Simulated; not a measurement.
# C₁₂H₂₅Cl: one molecule under many settings, part 2 of 2

Gaussian basis; the settings change from run to run. Earlier steps stand in the parts before.

**7. SVWN5/6-31G**

in.yaml

```yaml
crystal:
  periodic: [false, false, false]
  atoms:
    - {symbol: C, position_ang: [-4.253109, 1.199858, -0.609341]}
    - {symbol: C, position_ang: [-3.719744, 0.824747, 0.763446]}
    - {symbol: C, position_ang: [-2.937491, 1.940170, 1.448619]}
    - {symbol: C, position_ang: [-1.711568, 2.435282, 0.690776]}
    - {symbol: C, position_ang: [-0.664583, 1.365440, 0.425778]}
    - {symbol: C, position_ang: [0.587885, 1.919114, -0.236061]}
    - {symbol: C, position_ang: [1.615621, 0.861908, -0.615518]}
    - {symbol: C, position_ang: [2.230008, 0.138985, 0.573737]}
    - {symbol: C, position_ang: [3.347401, -0.828601, 0.201024]}
    - {symbol: C, position_ang: [2.946060, -1.953546, -0.745539]}
    - {symbol: C, position_ang: [1.830673, -2.834002, -0.208741]}
    - {symbol: C, position_ang: [1.477027, -3.994491, -1.108305]}
    - {symbol: Cl, position_ang: [2.813466, -5.176912, -1.251839]}
    - {symbol: H, position_ang: [-3.445736, 1.397573, -1.318877]}
    - {symbol: H, position_ang: [-4.866625, 0.398833, -1.028110]}
    - {symbol: H, position_ang: [-4.872513, 2.100324, -0.558126]}
    - {symbol: H, position_ang: [-4.556655, 0.541706, 1.410260]}
    - {symbol: H, position_ang: [-3.093480, -0.070021, 0.680590]}
    - {symbol: H, position_ang: [-2.624387, 1.593925, 2.440622]}
    - {symbol: H, position_ang: [-3.611069, 2.787826, 1.621509]}
    - {symbol: H, position_ang: [-2.016285, 2.884841, -0.261363]}
    - {symbol: H, position_ang: [-1.250145, 3.246528, 1.265644]}
    - {symbol: H, position_ang: [-1.085131, 0.580911, -0.215269]}
    - {symbol: H, position_ang: [-0.406237, 0.877471, 1.372763]}
    - {symbol: H, position_ang: [1.053221, 2.656582, 0.430139]}
    - {symbol: H, position_ang: [0.293553, 2.469969, -1.137044]}
    - {symbol: H, position_ang: [2.419285, 1.332252, -1.194651]}
    - {symbol: H, position_ang: [1.143200, 0.137544, -1.289982]}
    - {symbol: H, position_ang: [2.630866, 0.884714, 1.270377]}
    - {symbol: H, position_ang: [1.451516, -0.394554, 1.128599]}
    - {symbol: H, position_ang: [3.755919, -1.268933, 1.117881]}
    - {symbol: H, position_ang: [4.168353, -0.264634, -0.256141]}
    - {symbol: H, position_ang: [3.822500, -2.576312, -0.945747]}
    - {symbol: H, position_ang: [2.641441, -1.539652, -1.713710]}
    - {symbol: H, position_ang: [2.094901, -3.214985, 0.783623]}
    - {symbol: H, position_ang: [0.913597, -2.245816, -0.082205]}
    - {symbol: H, position_ang: [1.254912, -3.661665, -2.122982]}
    - {symbol: H, position_ang: [0.623354, -4.552386, -0.725847]}
basis:
  gaussian: {orbitals: 6-31G}
hamiltonian: {xc: {name: SVWN5}}
```

Started as:

```sh
$ dft run in.yaml --threads 11 --pin off --events-out ev --progress --plain --max-ram 174080MiB --backend cpu
```

The program printed:

```text
Functional definition: SVWN5
  name "SVWN5"
  cite "Dirac, Proc. Camb. Phil. Soc. 26, 376 (1930) doi:10.1017/S0305004100016108"
  cite "Slater, Phys. Rev. 81, 385 (1951) doi:10.1103/PhysRev.81.385"
  cite "Vosko, Wilk & Nusair, Can. J. Phys. 58, 1200 (1980) doi:10.1139/p80-159"
  exchange = slater_x
  correlation = vwn5_c
2464 factors; integrals over basis functions are off by at most 1.7e-4 eV
mean field evaluation 1: about -25178.7760 eV, gradient 1.1e2 eV
mean field evaluation 2: about -25137.4685 eV, gradient 1.6e2 eV
mean field evaluation 4: about -25209.3329 eV, gradient 6.0e0 eV
mean field evaluation 8: about -25209.3592 eV, gradient 1.2e-1 eV
mean field evaluation 16: about -25209.3592 eV, gradient 5.2e-5 eV
mean field -25209.35924319 eV, -926.4268646699 hartree, gradient 5.2e-5 eV, S^2 0.000000; 0 other end points of the search recorded, 0 dependent functions left out
reference -25209.35928548 eV, -926.4268662238 hartree; 57, 57 occupied and 114, 114 virtual orbitals, 2464 factors
Total energy: -25209.35928548 eV, -926.4268662238 hartree
```

Wall time 1.2 s (11 threads of AMD EPYC 7R13, shared host).

**8. wB97X-V/aug-cc-pVTZ**

Changes to in.yaml since step 7:

```diff
@@ -42,3 +42,4 @@
 basis:
-  gaussian: {orbitals: 6-31G}
-hamiltonian: {xc: {name: SVWN5}}
+  gaussian: {orbitals: aug-cc-pVTZ}
+hamiltonian: {xc: {name: wB97X-V}}
+output: {forces: true}
```

Started as:

```sh
$ dft run in.yaml --threads 11 --pin off --events-out ev --progress --plain --max-ram 174080MiB --backend cuda --devices 0, --max-vram 75GiB
```

The program printed:

```text
Functional definition: wB97X-V
  name "wB97X-V"
  cite "Mardirossian & Head-Gordon, Phys. Chem. Chem. Phys. 16, 9904 (2014) doi:10.1039/C3CP54374A"
  cite "Becke, J. Chem. Phys. 107, 8554 (1997) doi:10.1063/1.475007"
  cite "Vydrov & Van Voorhis, J. Chem. Phys. 133, 244103 (2010) doi:10.1063/1.3521275"
  parameter omega = 0.3/bohr
  parameter cx = 0.167
  parameter cx1 = 0.603
  parameter cx2 = 1.194
  parameter css0 = 0.556
  parameter css1 = -0.257
  parameter cos0 = 1.219
  parameter cos1 = -1.850
  parameter b = 6.0
  parameter c = 0.01
  exchange = spin_sum(e_x_unif_sr(omega)*poly(b97_u_x, 1 - cx, cx1, cx2)) + cx*exact_x_sr(omega) + exact_x_lr(omega)
  correlation = spin_sum(e_c_pw_same_spin*poly(b97_u_same, css0, css1))
      + integral(e_c_pw_opposite_spin*poly(b97_u_opposite, cos0, cos1)) + vv10(b, c)
4317 factors; their error is unknown
1677 factors; integrals over basis functions are off by at most 1.6e-5 eV
mean field evaluation 1: about -25359.5381 eV, gradient 8.3e1 eV
mean field evaluation 2: about -25367.1970 eV, gradient 6.2e1 eV
mean field evaluation 4: about -25376.0349 eV, gradient 2.0e0 eV
mean field evaluation 8: about -25376.0592 eV, gradient 1.3e-1 eV
mean field evaluation 16: about -25375.9641 eV, gradient 5.8e-4 eV
mean field -25375.96405058 eV, -932.5494784125 hartree, gradient 4.9e-5 eV, S^2 0.000000; 0 other end points of the search recorded, 0 dependent functions left out
the calculation of the forces begins
reference -25375.96404486 eV, -932.5494782025 hartree; 57, 57 occupied and 1120, 1120 virtual orbitals, 4317 factors
Total energy: -25375.96404486 eV, -932.5494782025 hartree
Atom 0 at    -4.253109     1.199858    -0.609341 Å, force    -0.069814     0.047646    -0.182880 eV/Å
Atom 1 at    -3.719744     0.824747     0.763446 Å, force    -0.021125    -0.195210     0.102721 eV/Å
Atom 2 at    -2.937491     1.940170     1.448619 Å, force    -0.061088     0.075621     0.177767 eV/Å
Atom 3 at    -1.711568     2.435282     0.690776 Å, force     0.019020     0.206070    -0.066907 eV/Å
Atom 4 at    -0.664583     1.365440     0.425778 Å, force    -0.025136    -0.213785     0.051235 eV/Å
Atom 5 at     0.587885     1.919114    -0.236061 Å, force     0.032724     0.214344    -0.033007 eV/Å
Atom 6 at     1.615621     0.861908    -0.615518 Å, force     0.049764    -0.044375    -0.206552 eV/Å
Atom 7 at     2.230008     0.138985     0.573737 Å, force    -0.066538     0.027102     0.207294 eV/Å
Atom 8 at     3.347401    -0.828601     0.201024 Å, force     0.193159     0.022483     0.071313 eV/Å
Atom 9 at     2.946060    -1.953546    -0.745539 Å, force     0.100543    -0.038291    -0.197579 eV/Å
Atom 10 at     1.830673    -2.834002    -0.208741 Å, force    -0.114319     0.058190     0.208756 eV/Å
Atom 11 at     1.477027    -3.994491    -1.108305 Å, force    -0.166588    -0.089400    -0.136177 eV/Å
Atom 12 at     2.813466    -5.176912    -1.251839 Å, force     0.120210    -0.104605    -0.004920 eV/Å
Atom 13 at    -3.445736     1.397573    -1.318877 Å, force     0.030054     0.000375    -0.019002 eV/Å
Atom 14 at    -4.866625     0.398833    -1.028110 Å, force    -0.013656    -0.019609    -0.004816 eV/Å
Atom 15 at    -4.872513     2.100324    -0.558126 Å, force    -0.014102     0.027658     0.008636 eV/Å
Atom 16 at    -4.556655     0.541706     1.410260 Å, force    -0.018880    -0.001555     0.010404 eV/Å
Atom 17 at    -3.093480    -0.070021     0.680590 Å, force     0.012898    -0.021525    -0.002443 eV/Å
Atom 18 at    -2.624387     1.593925     2.440622 Å, force     0.012704    -0.011239     0.023759 eV/Å
Atom 19 at    -3.611069     2.787826     1.621509 Å, force    -0.017896     0.020065    -0.000655 eV/Å
Atom 20 at    -2.016285     2.884841    -0.261363 Å, force    -0.008837     0.011226    -0.028701 eV/Å
Atom 21 at    -1.250145     3.246528     1.265644 Å, force     0.015272     0.018083     0.019885 eV/Å
Atom 22 at    -1.085131     0.580911    -0.215269 Å, force    -0.014288    -0.027164    -0.034528 eV/Å
Atom 23 at    -0.406237     0.877471     1.372763 Å, force     0.003516    -0.008841     0.039325 eV/Å
Atom 24 at     1.053221     2.656582     0.430139 Å, force     0.015061     0.018133     0.024759 eV/Å
Atom 25 at     0.293553     2.469969    -1.137044 Å, force    -0.010502     0.011272    -0.026731 eV/Å
Atom 26 at     2.419285     1.332252    -1.194651 Å, force     0.026400     0.013115    -0.014159 eV/Å
Atom 27 at     1.143200     0.137544    -1.289982 Å, force    -0.027671    -0.026737    -0.018397 eV/Å
Atom 28 at     2.630866     0.884714     1.270377 Å, force     0.012352     0.024506     0.016917 eV/Å
Atom 29 at     1.451516    -0.394554     1.128599 Å, force    -0.018590    -0.022269     0.017240 eV/Å
Atom 30 at     3.755919    -1.268933     1.117881 Å, force     0.006451    -0.015060     0.025109 eV/Å
Atom 31 at     4.168353    -0.264634    -0.256141 Å, force     0.018499     0.017829    -0.014052 eV/Å
Atom 32 at     3.822500    -2.576312    -0.945747 Å, force     0.025766    -0.002962     0.000803 eV/Å
Atom 33 at     2.641441    -1.539652    -1.713710 Å, force    -0.010322     0.010345    -0.032761 eV/Å
Atom 34 at     2.094901    -3.214985     0.783623 Å, force     0.016853    -0.011847     0.028951 eV/Å
Atom 35 at     0.913597    -2.245816    -0.082205 Å, force    -0.022748     0.014977    -0.005287 eV/Å
Atom 36 at     1.254912    -3.661665    -2.122982 Å, force    -0.003797     0.009049    -0.006234 eV/Å
Atom 37 at     0.623354    -4.552386    -0.725847 Å, force    -0.005351     0.006383     0.000912 eV/Å
Dipole moment:    -0.282362     0.359699     0.085115 e Å
```

It took 12 s on 1 × H100 with 11 threads of AMD EPYC 7R13, shared host.

Largest force 0.245 eV/Å, dipole 2.23 D.

**9. LC-wPBE/def2-TZVP**

Options: multiplicity 3, restricted open-shell orbitals, coordinates scaled by 1.05.

in.yaml

```yaml
crystal:
  periodic: [false, false, false]
  atoms:
    - {symbol: C, position_ang: [-4.465764, 1.259851, -0.639808]}
    - {symbol: C, position_ang: [-3.905731, 0.865984, 0.801618]}
    - {symbol: C, position_ang: [-3.084366, 2.037179, 1.521050]}
    - {symbol: C, position_ang: [-1.797146, 2.557046, 0.725314]}
    - {symbol: C, position_ang: [-0.697813, 1.433712, 0.447067]}
    - {symbol: C, position_ang: [0.617279, 2.015070, -0.247864]}
    - {symbol: C, position_ang: [1.696402, 0.905004, -0.646293]}
    - {symbol: C, position_ang: [2.341509, 0.145934, 0.602424]}
    - {symbol: C, position_ang: [3.514771, -0.870031, 0.211075]}
    - {symbol: C, position_ang: [3.093362, -2.051224, -0.782816]}
    - {symbol: C, position_ang: [1.922206, -2.975702, -0.219178]}
    - {symbol: C, position_ang: [1.550878, -4.194215, -1.163721]}
    - {symbol: Cl, position_ang: [2.954139, -5.435757, -1.314431]}
    - {symbol: H, position_ang: [-3.618022, 1.467451, -1.384821]}
    - {symbol: H, position_ang: [-5.109956, 0.418775, -1.079515]}
    - {symbol: H, position_ang: [-5.116139, 2.205340, -0.586033]}
    - {symbol: H, position_ang: [-4.784488, 0.568791, 1.480773]}
    - {symbol: H, position_ang: [-3.248154, -0.073522, 0.714619]}
    - {symbol: H, position_ang: [-2.755606, 1.673622, 2.562653]}
    - {symbol: H, position_ang: [-3.791622, 2.927218, 1.702585]}
    - {symbol: H, position_ang: [-2.117099, 3.029083, -0.274431]}
    - {symbol: H, position_ang: [-1.312652, 3.408854, 1.328926]}
    - {symbol: H, position_ang: [-1.139387, 0.609956, -0.226032]}
    - {symbol: H, position_ang: [-0.426549, 0.921345, 1.441401]}
    - {symbol: H, position_ang: [1.105882, 2.789411, 0.451646]}
    - {symbol: H, position_ang: [0.308230, 2.593468, -1.193896]}
    - {symbol: H, position_ang: [2.540249, 1.398865, -1.254384]}
    - {symbol: H, position_ang: [1.200360, 0.144421, -1.354481]}
    - {symbol: H, position_ang: [2.762409, 0.928949, 1.333896]}
    - {symbol: H, position_ang: [1.524092, -0.414281, 1.185029]}
    - {symbol: H, position_ang: [3.943715, -1.332380, 1.173775]}
    - {symbol: H, position_ang: [4.376770, -0.277866, -0.268949]}
    - {symbol: H, position_ang: [4.013625, -2.705127, -0.993034]}
    - {symbol: H, position_ang: [2.773513, -1.616634, -1.799395]}
    - {symbol: H, position_ang: [2.199646, -3.375735, 0.822805]}
    - {symbol: H, position_ang: [0.959276, -2.358107, -0.086315]}
    - {symbol: H, position_ang: [1.317657, -3.844748, -2.229132]}
    - {symbol: H, position_ang: [0.654522, -4.780005, -0.762140]}
basis:
  gaussian: {orbitals: def2-TZVP}
magnetization: {spin_polarized: false, initial_magnetization: 2}
hamiltonian: {xc: {name: LC-wPBE}}
output: {forces: true}
```

The command is unchanged.

The program printed, shortened:

```text
Functional definition: LC-wPBE
  name "LC-wPBE"
  cite "Vydrov & Scuseria, J. Chem. Phys. 125, 234109 (2006) doi:10.1063/1.2409292"
  cite "Heyd & Scuseria, J. Chem. Phys. 120, 7274 (2004) doi:10.1063/1.1668634"
  cite "Ernzerhof & Perdew, J. Chem. Phys. 109, 3313 (1998) doi:10.1063/1.476928"
  cite "Perdew, Burke & Ernzerhof, Phys. Rev. Lett. 77, 3865 (1996) doi:10.1103/PhysRevLett.77.3865"
  parent pbe
[...]
3516 factors; their error is unknown
1204 factors; integrals over basis functions are off by at most 2.2e-5 eV
[...]
mean field -25361.24362331 eV, -932.0085126884 hartree, gradient 1.9e-6 eV, S^2 2.000000; 2 other end points of the search recorded, 0 dependent functions left out
[...]
reference -25361.24362333 eV, -932.0085126890 hartree; 58, 56 occupied and 501, 503 virtual orbitals, 3516 factors
Total energy: -25361.24362333 eV, -932.0085126890 hartree
[...]
Atom 28 at     2.762409     0.928949     1.333896 Å, force    -0.556552    -1.131920    -1.116874 eV/Å
Atom 29 at     1.524092    -0.414281     1.185029 Å, force     1.204356     0.781644    -0.927029 eV/Å
Atom 30 at     3.943715    -1.332380     1.173775 Å, force    -0.695839     0.669991    -1.393895 eV/Å
Atom 31 at     4.376770    -0.277866    -0.268949 Å, force    -1.292442    -0.849366     0.658093 eV/Å
Atom 32 at     4.013625    -2.705127    -0.993034 Å, force    -1.261445     0.947730     0.356067 eV/Å
Atom 33 at     2.773513    -1.616634    -1.799395 Å, force     0.432049    -0.606179     1.515896 eV/Å
Atom 34 at     2.199646    -3.375735     0.822805 Å, force    -0.291012     0.564134    -1.467162 eV/Å
Atom 35 at     0.959276    -2.358107    -0.086315 Å, force     1.553192    -0.690258    -0.037500 eV/Å
Atom 36 at     1.317657    -3.844748    -2.229132 Å, force     0.179264    -0.561336     1.271225 eV/Å
Atom 37 at     0.654522    -4.780005    -0.762140 Å, force     1.053779     0.628802    -0.630899 eV/Å
Dipole moment:    -0.052678     0.047037     0.021492 e Å
```

Wall time 8 s (1 × H100 with 11 threads of AMD EPYC 7R13, shared host).

Largest force 7.283 eV/Å, dipole 0.35 D.

**10. PBE-QIDH/6-31G***

Options: high accuracy.

in.yaml

```yaml
crystal:
  periodic: [false, false, false]
  atoms:
    - {symbol: C, position_ang: [-4.253109, 1.199858, -0.609341]}
    - {symbol: C, position_ang: [-3.719744, 0.824747, 0.763446]}
    - {symbol: C, position_ang: [-2.937491, 1.940170, 1.448619]}
    - {symbol: C, position_ang: [-1.711568, 2.435282, 0.690776]}
    - {symbol: C, position_ang: [-0.664583, 1.365440, 0.425778]}
    - {symbol: C, position_ang: [0.587885, 1.919114, -0.236061]}
    - {symbol: C, position_ang: [1.615621, 0.861908, -0.615518]}
    - {symbol: C, position_ang: [2.230008, 0.138985, 0.573737]}
    - {symbol: C, position_ang: [3.347401, -0.828601, 0.201024]}
    - {symbol: C, position_ang: [2.946060, -1.953546, -0.745539]}
    - {symbol: C, position_ang: [1.830673, -2.834002, -0.208741]}
    - {symbol: C, position_ang: [1.477027, -3.994491, -1.108305]}
    - {symbol: Cl, position_ang: [2.813466, -5.176912, -1.251839]}
    - {symbol: H, position_ang: [-3.445736, 1.397573, -1.318877]}
    - {symbol: H, position_ang: [-4.866625, 0.398833, -1.028110]}
    - {symbol: H, position_ang: [-4.872513, 2.100324, -0.558126]}
    - {symbol: H, position_ang: [-4.556655, 0.541706, 1.410260]}
    - {symbol: H, position_ang: [-3.093480, -0.070021, 0.680590]}
    - {symbol: H, position_ang: [-2.624387, 1.593925, 2.440622]}
    - {symbol: H, position_ang: [-3.611069, 2.787826, 1.621509]}
    - {symbol: H, position_ang: [-2.016285, 2.884841, -0.261363]}
    - {symbol: H, position_ang: [-1.250145, 3.246528, 1.265644]}
    - {symbol: H, position_ang: [-1.085131, 0.580911, -0.215269]}
    - {symbol: H, position_ang: [-0.406237, 0.877471, 1.372763]}
    - {symbol: H, position_ang: [1.053221, 2.656582, 0.430139]}
    - {symbol: H, position_ang: [0.293553, 2.469969, -1.137044]}
    - {symbol: H, position_ang: [2.419285, 1.332252, -1.194651]}
    - {symbol: H, position_ang: [1.143200, 0.137544, -1.289982]}
    - {symbol: H, position_ang: [2.630866, 0.884714, 1.270377]}
    - {symbol: H, position_ang: [1.451516, -0.394554, 1.128599]}
    - {symbol: H, position_ang: [3.755919, -1.268933, 1.117881]}
    - {symbol: H, position_ang: [4.168353, -0.264634, -0.256141]}
    - {symbol: H, position_ang: [3.822500, -2.576312, -0.945747]}
    - {symbol: H, position_ang: [2.641441, -1.539652, -1.713710]}
    - {symbol: H, position_ang: [2.094901, -3.214985, 0.783623]}
    - {symbol: H, position_ang: [0.913597, -2.245816, -0.082205]}
    - {symbol: H, position_ang: [1.254912, -3.661665, -2.122982]}
    - {symbol: H, position_ang: [0.623354, -4.552386, -0.725847]}
basis:
  gaussian: {orbitals: "6-31G*"}
hamiltonian: {xc: {name: PBE-QIDH}}
accuracy: high
```

Started as:

```sh
$ dft run in.yaml --threads 11 --pin off --events-out ev --progress --plain --max-ram 174080MiB --backend cpu
```

The program printed, shortened:

```text
Functional definition: PBE-QIDH
  name "PBE-QIDH"
  cite "Brémond, Sancho-García, Pérez-Jiménez & Adamo, J. Chem. Phys. 141, 031101 (2014) doi:10.1063/1.4890314"
  cite "Perdew, Burke & Ernzerhof, Phys. Rev. Lett. 77, 3865 (1996) doi:10.1103/PhysRevLett.77.3865"
[...]
6358 factors; integrals over basis functions are off by at most 5.0e-8 eV
[...]
mean field -25328.62450530 eV, -930.8097822115 hartree, gradient 3.4e-8 eV, S^2 0.000000; 0 other end points of the search recorded, 0 dependent functions left out
17 core orbitals not correlated: weight in the atoms' cores, before any rotation towards them, 1.000 or more for the frozen orbitals, at most 0.000 for the correlated occupied ones
reference -25328.62450673 eV, -930.8097822639 hartree; 40, 40 occupied and 192, 192 virtual orbitals, 6358 factors
second order -52.63003084 eV of doubles, -0.00000000 eV of singles
Total energy: -25346.16785034 eV, -931.4544882505 hartree
```

Wall time 16 s (11 threads of AMD EPYC 7R13, shared host).

**11. The runs in one table**

```
               level  charge  multiplicity  geometry  functions  energy (eV)   time
   wPBEh/aug-cc-pVTZ       0             1   relaxed       1177   -25401.009   24 s
 r2SCAN0/aug-cc-pVTZ       1             2    shaken       1177   -25347.709   30 s
  LC-wPBE/def2-TZVPP       0             1   relaxed        764   -25370.053    4 s
PBE-QIDH/aug-cc-pVTZ       1             2   relaxed       1177   -25385.283  100 s
   B2PLYP/def2-TZVPP       0             3    shaken        764   -25356.249   23 s
         SVWN5/6-31G       0             1   relaxed        171   -25209.359  1.2 s
 wB97X-V/aug-cc-pVTZ       0             1   relaxed       1177   -25375.964   12 s
   LC-wPBE/def2-TZVP       0             3    scaled        559   -25361.244    8 s
     PBE-QIDH/6-31G*       0             1   relaxed        249   -25346.168   16 s
```

**12. Results**

What follows sums up all 2 parts.

```
                                         quantity                        value
                                             runs                            9
                                         quickest           SVWN5/6-31G, 1.2 s
                                          slowest  PBE-QIDH/aug-cc-pVTZ, 100 s
spread of total energies, same state and geometry                     191.7 eV
                  dipole, same state and geometry               2.21 to 2.23 D
```

In words: Run time spans a factor of 80, from SVWN5/6-31G to PBE-QIDH/aug-cc-pVTZ. The jobs differ in tasks and options as well as level. The totals spread over 192 eV; they can't be compared across methods or bases. Some of these runs are scalar-relativistic and others not, which shifts the totals of all-electron atoms past neon by eV; core potentials, where a basis has them, take the core out of the total altogether. At the PBE0-D4/def2-TZVP geometry and in the same state, runs without warnings or point charges leave forces up to 0.25 eV/Å (wB97X-V/aug-cc-pVTZ).
